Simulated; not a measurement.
# Fe⁺ in [Ar] 3d6 4s1: an all-electron calculation

Wanted: eigenvalues, radial structure and energy terms of the iron ion Fe+.

The numbers are computed with a radial shooting solver on a logarithmic mesh, Libxc functionals (non-relativistic Kohn-Sham, Tao-Mo meta-GGA, spin-polarised, spherical densities, point nucleus; open shells are filled with parallel spins first), except any that are marked as measured or tabulated.

## 1. Starting point

```
element       : iron (Z = 26)
charge        : +1
electrons     : 25
configuration : [Ar] 3d6 4s1
```

Outer shells as boxes (Hund's rule):

Fe⁺
```
[Ar] core
3d [↑↓][↑ ][↑ ][↑ ][↑ ]
4s [↑ ]
```

## 2. The calculation

Input:

```text
Z 26
configuration [Ar] 3d6 4s1 4p0 5s0
relativity non-relativistic
functional tm,tm
spin polarised
nucleus point
```

Started as:

```bash
python run_ks.py task.json out
```

All runs below come from this command, one after another.

What does the calculation give?

The runs gave:

| quantity | value |
| --- | --- |
| total energy | -1263.06906 hartree |
| exchange-correlation share of it | 4.36 % |
| −T/E | 0.9993 |
| highest occupied level | 4s up, -12.844 eV |
| most extended occupied level | 4s up, <r> = 2.69 bohr |
| radius at density 0.001 e/bohr³ | 3.86 bohr |
| maxima of the radial density | 3 |
| ionisation energy, NIST | 16.199 (exp.) eV |

4 principal shells are occupied and 3 maxima appear in the radial density; where shells overlap, one shows as a shoulder or not at all. The ratio −T/E is 0.9993; for a non-relativistic Coulomb system it is 1 up to the kinetic part of correlation. The top level binds by 12.844 eV, 79 % of the NIST ionisation energy of 16.199 eV; the potential of a semilocal functional falls off too fast, so its top eigenvalue is too shallow. Open shells are spherical and high-spin; term and fine-structure splittings are not resolved.

**Sources of the measured values.**

NIST reports: ionisation energy of Fe⁺ 16.1992 eV.

The run behind this took 0.23 s (wall time) on one thread of Arm Neoverse N1. The host was shared, so the time is rough.
